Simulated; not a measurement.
**An interface of Al on SiC**

Aim: for SiC, build the interface, and read its line-up and energy.

The COD entry's cell or inner coordinates are ideal or old and differ from later refinements, so a difference from it is no clean test against experiment.

Computed with an electronic-structure code (DFT PBE, scalar-relativistic, plane waves, PAW, unless a step's input says otherwise).

3 further runs of the same task are left out: 3 set aside as unsound or not needed.

### 1 The system as given

The structure is cubic, space group F-43m (No. 216). Conventional cell: a = 4.380 Å, b = 4.380 Å, c = 4.380 Å, α = 90.00°, β = 90.00°, γ = 90.00°. Around Si (site symmetry -43m) lie 4 C at 1.90 Å. C (site symmetry -43m) is surrounded by 4 Si at 1.90 Å.

As a file:

```xyz
2
Lattice="0.0000 2.1899 2.1899 2.1899 0.0000 2.1899 2.1899 2.1899 0.0000" Properties=species:S:1:pos:R:3 pbc="T T T"
Si    0.0000    0.0000    0.0000
C     3.2848    3.2848    3.2848
```

This cell was relaxed beforehand with the same method: volume 10.50 Å³/atom, gap on the mesh 1.37 eV.

### 2 The interface cell

15 atoms of Al (100) lie on 32 atoms of SiC (100), with vacuum above and below. The planes that meet are Si and Al. The film is shifted by (0.5, 0.5) of the plane's vectors.

The stack as built. Layers, bottom to top:

```
plane  atoms per cell  height over the lowest (Å)
    1              C4                        0.00
    2             Si4                        1.09
    3              C4                        2.19
    4             Si4                        3.28
    5              C4                        4.38
    6             Si4                        5.47
    7              C4                        6.57
    8             Si4                        7.66
    9             Al5                       10.03
   10             Al5                       12.11
   11             Al5                       14.18
```

### 3 Relaxing the stack

input.yaml reads:

```yaml
crystal:
  lattice:
    - [6.1938710141, 0.0, 0.0]
    - [0.0, 6.1938710141, 0.0]
    - [0.0, 0.0, 29.1828197873]
  atoms:
    - { symbol: C, position: [0.0, 0.25, 0.2570005248] }
    - { symbol: C, position: [0.0, 0.75, 0.2570005248] }
    - { symbol: C, position: [0.5, 0.25, 0.2570005248] }
    - { symbol: C, position: [0.5, 0.75, 0.2570005248] }
    - { symbol: Si, position: [0.75, 0.75, 0.2945202729] }
    - { symbol: Si, position: [0.75, 0.25, 0.2945202729] }
    - { symbol: Si, position: [0.25, 0.75, 0.2945202729] }
    - { symbol: Si, position: [0.25, 0.25, 0.2945202729] }
    - { symbol: C, position: [0.75, 0.0, 0.3320400211] }
    - { symbol: C, position: [0.75, 0.5, 0.3320400211] }
    - { symbol: C, position: [0.25, 0.0, 0.3320400211] }
    - { symbol: C, position: [0.25, 0.5, 0.3320400211] }
    - { symbol: Si, position: [0.5, 0.5, 0.3695597693] }
    - { symbol: Si, position: [0.5, 0.0, 0.3695597693] }
    - { symbol: Si, position: [0.0, 0.5, 0.3695597693] }
    - { symbol: Si, position: [0.0, 0.0, 0.3695597693] }
    - { symbol: C, position: [0.5, 0.75, 0.4070795174] }
    - { symbol: C, position: [0.5, 0.25, 0.4070795174] }
    - { symbol: C, position: [0.0, 0.75, 0.4070795174] }
    - { symbol: C, position: [0.0, 0.25, 0.4070795174] }
    - { symbol: Si, position: [0.25, 0.25, 0.4445992656] }
    - { symbol: Si, position: [0.25, 0.75, 0.4445992656] }
    - { symbol: Si, position: [0.75, 0.25, 0.4445992656] }
    - { symbol: Si, position: [0.75, 0.75, 0.4445992656] }
    - { symbol: C, position: [0.25, 0.5, 0.4821190137] }
    - { symbol: C, position: [0.25, 0.0, 0.4821190137] }
    - { symbol: C, position: [0.75, 0.5, 0.4821190137] }
    - { symbol: C, position: [0.75, 0.0, 0.4821190137] }
    - { symbol: Si, position: [0.0, 0.0, 0.5196387619] }
    - { symbol: Si, position: [0.0, 0.5, 0.5196387619] }
    - { symbol: Si, position: [0.5, 0.0, 0.5196387619] }
    - { symbol: Si, position: [0.5, 0.5, 0.5196387619] }
    - { symbol: Al, position: [0.0, 0.0, 0.6008509277] }
    - { symbol: Al, position: [0.2, 0.4, 0.6008509277] }
    - { symbol: Al, position: [0.4, 0.8, 0.6008509277] }
    - { symbol: Al, position: [0.6, 0.2, 0.6008509277] }
    - { symbol: Al, position: [0.8, 0.6, 0.6008509277] }
    - { symbol: Al, position: [0.7009261976, 0.9046550617, 0.6719252015] }
    - { symbol: Al, position: [0.9009261976, 0.3046550617, 0.6719252015] }
    - { symbol: Al, position: [0.1009261976, 0.7046550617, 0.6719252015] }
    - { symbol: Al, position: [0.3009261976, 0.1046550617, 0.6719252015] }
    - { symbol: Al, position: [0.5009261976, 0.5046550617, 0.6719252015] }
    - { symbol: Al, position: [0.4018523952, 0.8093101235, 0.7429994752] }
    - { symbol: Al, position: [0.6018523952, 0.2093101235, 0.7429994752] }
    - { symbol: Al, position: [0.8018523952, 0.6093101235, 0.7429994752] }
    - { symbol: Al, position: [0.0018523952, 0.0093101235, 0.7429994752] }
    - { symbol: Al, position: [0.2018523952, 0.4093101235, 0.7429994752] }
basis:
  ecutwfc: 420
kpoints:
  mp_grid: { grid: [6, 6, 1] }
hamiltonian:
  xc: pbe
scf:
  occupations: { method: gaussian, width: 0.1 }
output:
  forces: true
  eigenvalues: true
  populations: true
relax:
  adjacent_minimum: "off"
  f_tol: 0.03
  max_steps: 70
efield:
  axis: 3
  dipole_correction: true
  ramp_width: 0.04
```

Launch:

```sh
$ dft run input.yaml --threads 4 --pin off --max-ram 10240MiB --backend cpu --events-out ev --progress --plain --runs-dir out
```

What it wrote:

```text
Warning: RAYON_NUM_THREADS=4 ignored (pool sized by the plan → 4); use --threads N
Engine: dft, x86_64-unknown-linux-gnu
Pseudopotentials: kind: paw
Pseudopotential: C, paw, valence charge 4, recommended cutoff 420 eV (normal), C.paw
Pseudopotential: Si, paw, valence charge 4, recommended cutoff 420 eV (normal), Si.paw
Pseudopotential: Al, paw, valence charge 3, recommended cutoff 420 eV (normal), Al.paw
Functional definition: PBE
  parameter kappa = 0.804
  parameter beta = 0.06672455060314922
  exchange = pbe_x(kappa = kappa, mu = beta*pi^2/3)
  correlation = pbe_c(beta = beta)
Crystal: 47 atoms, lattice volume = 1119.571 Å³
Basis set: ecut = 420 eV, 21901 PW (Γ), exchange–correlation on 90×90×400 points (8 copies of the dense FFT grid, shifted against one another)
Bands: 134, of which v1, the nominal top of the filled ones, is band 87 counted from 1 (86 counted from 0)
Symmetry: 1 space group operations
Space group: P1 (ITA 1), of the structure as read, at distance tolerance 1.0e-4 Å
k-points: 20 of 36 (time reversal used)
Non-local potential: C, projectors of the file, l = 0: 2, l = 1: 2, l = 2: 1
Non-local potential: Si, projectors of the file, l = 0: 2, l = 1: 2, l = 2: 2
Non-local potential: Al, projectors of the file, l = 0: 2, l = 1: 2, l = 2: 1
PAW form: soft (Blöchl's): semilocal exchange-correlation on the pseudo side does not see the compensation charge
PAW one-centre angular grid: C, 110 points (default); XC on 64 Gauss nodes
PAW one-centre angular grid: Si, 110 points (default); XC on 64 Gauss nodes
PAW one-centre angular grid: Al, 110 points (default); XC on 64 Gauss nodes
Initial density: superposition of atomic densities (neutral atoms: chi_scale 0, normalization atom), corrected by the library's trained network
Initial wavefunctions: pseudopotential atomic-orbital guess
Functional: x = pbe(κ = 0.804, μ = 0.2195149727645171), c = pbe(β = 0.06672455060314922)
SCF iter   1: F=—  HF=-22232.603526 eV  |F-HF|=—  |Δ(HF+E_count)|=         —  Δρ=4.14e-3  dr2=3.08e0  ethr=1.77e-3  p=0.706 e·Å  D=1.14e-1 V/Å  ΔV_dip=-3.33 eV  dr2_dipole=1.07e-2  V_vac-E_F(+/−)=3.98/7.30 eV  ⟨swp⟩=8.4  Hψ=15935  notcnv=0  defer=352
efield: sawtooth ramp at fractional position 0.9800 (placed from the atoms, in the widest stretch of the axis that holds none; the zero of the levels goes with the place), width 0.0400; the density the first Hamiltonian is built on has a dipole p = 0.706 e·Å; the dipole correction subtracts the counter field D = 1.14e-1 V/Å, which shifts the + side's vacuum level by -3.33 eV against the − side's; the planar-averaged density in the ramp window peaks in size at 8.8e-5 e/Å³
preconditioner: auto → LDOS  [metal: Δε(μ)=0.026 eV  Ē_g=9.000 eV  σ=0.100 eV  W_gap=0.14  n_scr=130 (ndim 8)  ℏωp=14.6 eV  f_vac=0.389  D(μ)=17.65/eV (n_scr^D=102)  β→1.0]
SCF iter   2: F=—  HF=-22232.492764 eV  |F-HF|=—  |Δ(HF+E_count)|=   1.11e-1  Δρ=1.75e-3  dr2=3.34e-1  ethr=1.77e-3  p=0.683 e·Å  D=1.10e-1 V/Å  ΔV_dip=-3.22 eV  dr2_dipole=5.71e-2  V_vac-E_F(+/−)=4.07/7.29 eV  ⟨swp⟩=1.0  Hψ=3100  notcnv=0  defer=443
SCF iter   3: F=—  HF=-22232.477078 eV  |F-HF|=—  |Δ(HF+E_count)|=   1.57e-2  Δρ=4.25e-4  dr2=1.19e-2  ethr=1.93e-4  p=0.693 e·Å  D=1.12e-1 V/Å  ΔV_dip=-3.27 eV  dr2_dipole=4.93e-4  V_vac-E_F(+/−)=4.05/7.31 eV  ⟨swp⟩=2.3  Hψ=3188  notcnv=0  defer=572
SCF iter   4: F=—  HF=-22232.475902 eV  |F-HF|=—  |Δ(HF+E_count)|=   1.18e-3  Δρ=1.95e-4  dr2=1.22e-3  ethr=6.89e-6  p=0.701 e·Å  D=1.13e-1 V/Å  ΔV_dip=-3.31 eV  dr2_dipole=9.10e-5  V_vac-E_F(+/−)=4.03/7.34 eV  ⟨swp⟩=2.1  Hψ=4099  notcnv=0  defer=514
SCF iter   5: F=—  HF=-22232.475762 eV  |F-HF|=—  |Δ(HF+E_count)|=   1.40e-4  Δρ=8.55e-5  dr2=2.80e-4  ethr=7.05e-7  p=0.705 e·Å  D=1.14e-1 V/Å  ΔV_dip=-3.33 eV  dr2_dipole=4.85e-6  V_vac-E_F(+/−)=4.03/7.36 eV  ⟨swp⟩=2.2  Hψ=3691  notcnv=0  defer=495
[... 104 lines left out ...]
    - { symbol: C, position: [0.7343152547215858, 0.5125125621005111, 0.3260042519374417] }
    - { symbol: C, position: [0.23377611963922496, 0.00986990400066585, 0.3404243222526382] }
    - { symbol: C, position: [0.2339786818015876, 0.5123286816654152, 0.3259574545680994] }
    - { symbol: Si, position: [0.484071726191687, 0.5134587273532877, 0.3668328713448822] }
    - { symbol: Si, position: [0.48389627752011605, 0.009572194946797388, 0.37491371973366333] }
    - { symbol: Si, position: [-0.015722357759607803, 0.5130019036525127, 0.3670144816418774] }
    - { symbol: Si, position: [-0.01588629445561329, 0.009717443899288247, 0.3751206218317612] }
    - { symbol: C, position: [0.48399940831797983, 0.7516346289252019, 0.4091630983459762] }
    - { symbol: C, position: [0.4837985283714882, 0.2717830213747936, 0.407433090020888] }
    - { symbol: C, position: [-0.015586047961412343, 0.7513103639560456, 0.40938673273164977] }
    - { symbol: C, position: [-0.016014973054992013, 0.2716638752567243, 0.4079182275844505] }
    - { symbol: Si, position: [0.2353385198529329, 0.2705538577046789, 0.44473287623471036] }
    - { symbol: Si, position: [0.23477015800504067, 0.754890760549414, 0.44709636860950647] }
    - { symbol: Si, position: [0.7324162673626411, 0.2682966667921553, 0.444669650728737] }
    - { symbol: Si, position: [0.7337781945901651, 0.7531255763652337, 0.4469150059037694] }
    - { symbol: C, position: [0.23561249951400381, 0.5102996315931669, 0.48528191902304746] }
    - { symbol: C, position: [0.23503472012205628, 0.015422678811036187, 0.48156632704823776] }
    - { symbol: C, position: [0.7315900772592325, 0.508090490240235, 0.4850099849897242] }
    - { symbol: C, position: [0.7333970212773778, 0.01178257720942621, 0.4813869676319499] }
    - { symbol: Si, position: [-0.016710116007980325, 0.06425293932688098, 0.517821670967091] }
    - { symbol: Si, position: [-0.01605593411480699, 0.4521071299967276, 0.5205414175228396] }
    - { symbol: Si, position: [0.4850672603126339, 0.04107352513246774, 0.5189065788224021] }
    - { symbol: Si, position: [0.48439302854850225, 0.47323268000864405, 0.5234078737256016] }
    - { symbol: Al, position: [0.036049170783393154, -0.025435834088005545, 0.5992580674500231] }
    - { symbol: Al, position: [0.23249086064123872, 0.38679622065845837, 0.5991010071047659] }
    - { symbol: Al, position: [0.4479733947647991, 0.777882829743091, 0.5892190735089087] }
    - { symbol: Al, position: [0.6299213269532813, 0.19135227146642894, 0.5959024360565635] }
    - { symbol: Al, position: [0.8375735273130663, 0.5772859143333696, 0.5978981189278963] }
    - { symbol: Al, position: [0.7293702906396002, 0.8800636225033083, 0.6653346055382069] }
    - { symbol: Al, position: [0.9362360889111966, 0.27987733442120205, 0.6673663014254263] }
    - { symbol: Al, position: [0.13492305848365022, 0.6829409259240891, 0.6668374392031531] }
    - { symbol: Al, position: [0.3396178900465538, 0.07716800419106382, 0.6663609166750863] }
    - { symbol: Al, position: [0.5325105992710617, 0.48428400095910856, 0.6678151137448761] }
    - { symbol: Al, position: [0.43219835765126674, 0.7796372236190077, 0.7384895101735216] }
    - { symbol: Al, position: [0.6376626630093448, 0.18612953497597978, 0.7372769886452154] }
    - { symbol: Al, position: [0.8351538905021336, 0.5894242777965633, 0.73892087281713] }
    - { symbol: Al, position: [0.03069484848684632, -0.024104506068288425, 0.7398675682559218] }
    - { symbol: Al, position: [0.23143133485169087, 0.3721113458288009, 0.7379726913734909] }
--- Löwdin populations: 47 sites ---
  site symbol       q [e]
     0      C      4.4402
     1      C      4.4401
     2      C      4.4405
     3      C      4.4403
     4     Si      2.9942
     5     Si      2.9962
     6     Si      2.9942
     7     Si      2.9956
     8      C      4.9509
     9      C      4.9114
    10      C      4.9511
    11      C      4.9116
    12     Si      2.9837
    13     Si      2.9533
    14     Si      2.9860
    15     Si      2.9559
    16      C      4.9604
    17      C      4.9678
    18      C      4.9569
    19      C      4.9624
    20     Si      2.9478
    21     Si      2.9428
    22     Si      2.9488
    23     Si      2.9407
    24      C      4.9141
    25      C      4.9026
    26      C      4.9109
    27      C      4.9097
    28     Si      3.5198
    29     Si      3.5252
    30     Si      3.5032
    31     Si      3.5103
    32     Al      3.0288
    33     Al      2.9422
    34     Al      2.9409
    35     Al      2.9189
    36     Al      2.9948
    37     Al      2.9313
    38     Al      2.9517
    39     Al      2.9375
    40     Al      2.9484
    41     Al      2.9526
    42     Al      2.9644
    43     Al      2.9543
    44     Al      2.9673
    45     Al      2.9679
    46     Al      2.9364
  spilling = 0.011527 (of n_electrons = 173.000000)
```

It took 17 min on 4 threads of Intel Xeon 6975P-C (Granite Rapids), shared host; peak memory 4.7 GiB.

Relaxation path:

```csv
step,energy from step 1 (eV/cell),largest force component (eV/Å)
1,0.0000,2.1487
2,-0.9967,1.3029
3,-1.3233,0.1993
4,-1.3570,0.2224
5,-1.6967,1.1929
6,-3.0460,2.3011
7,-5.6460,4.1416
8,-9.0997,3.2328
9,-7.0252,17.4503
10,-9.9251,1.6277
11,-10.1800,0.5164
12,-10.2976,0.2599
13,-10.3207,0.0628
14,-10.3198,0.1484
15,-10.3297,0.0195
16,-10.3357,0.0512
17,-10.3381,0.0288
18,-10.3394,0.0219
```

Step 1 is the start. Steps 9, 14 were tried and not accepted.

The cell repeats along c, and a dipole correction in the vacuum removes the field between the copies.

This gives work function 4.09 eV (top face), 4.70 eV (bottom face); dipole along +c 0.131 e·Å per cell.

Plane-averaged electrostatic potential energy of an electron across the slab, counted from the Fermi level:

z (Å), V (eV) and a bar:
```
     2.04       4.70 ##############################
     2.63       4.70 ##############################
     3.21       4.70 ##############################
     3.50       4.70 ##############################
     4.09       4.70 ##############################
     4.67       4.70 ##############################
     5.25       4.69 ##############################
     5.54       4.68 ##############################
     6.13       4.56 ##############################
     6.71       3.88 ############################
     7.30      -0.49 ####################
     7.88      -9.74 ###
     8.17     -11.55 
     8.75     -11.17 #
     9.34      -6.89 #########
     9.92      -7.05 ########
    10.21      -7.62 #######
    10.80     -10.77 #
    11.38      -7.38 ########
    11.96      -8.41 ######
    12.55      -8.05 ######
    12.84     -10.52 ##
    13.42      -8.54 ######
    14.01      -8.22 ######
    14.59      -7.42 ########
    14.88      -9.39 ####
    15.47      -8.91 #####
    16.05      -0.90 ####################
    16.63      -2.72 ################
    16.93      -5.50 ###########
    17.51      -6.60 #########
    18.09      -4.12 ##############
    18.68      -3.50 ###############
    19.26      -6.63 #########
    19.55      -6.64 #########
    20.14      -4.22 ##############
    20.72      -2.81 ################
    21.30      -6.33 ##########
    21.60      -6.40 #########
    22.18      -4.08 ##############
    22.76       1.80 #########################
    23.35       3.56 ############################
    23.93       3.97 #############################
    24.22       4.03 #############################
    24.81       4.07 #############################
    25.39       4.08 #############################
    25.97       4.09 #############################
    26.26       4.09 #############################
    26.85       4.09 #############################
    27.43       4.09 #############################
```

(Continued in part 2 of 2.)
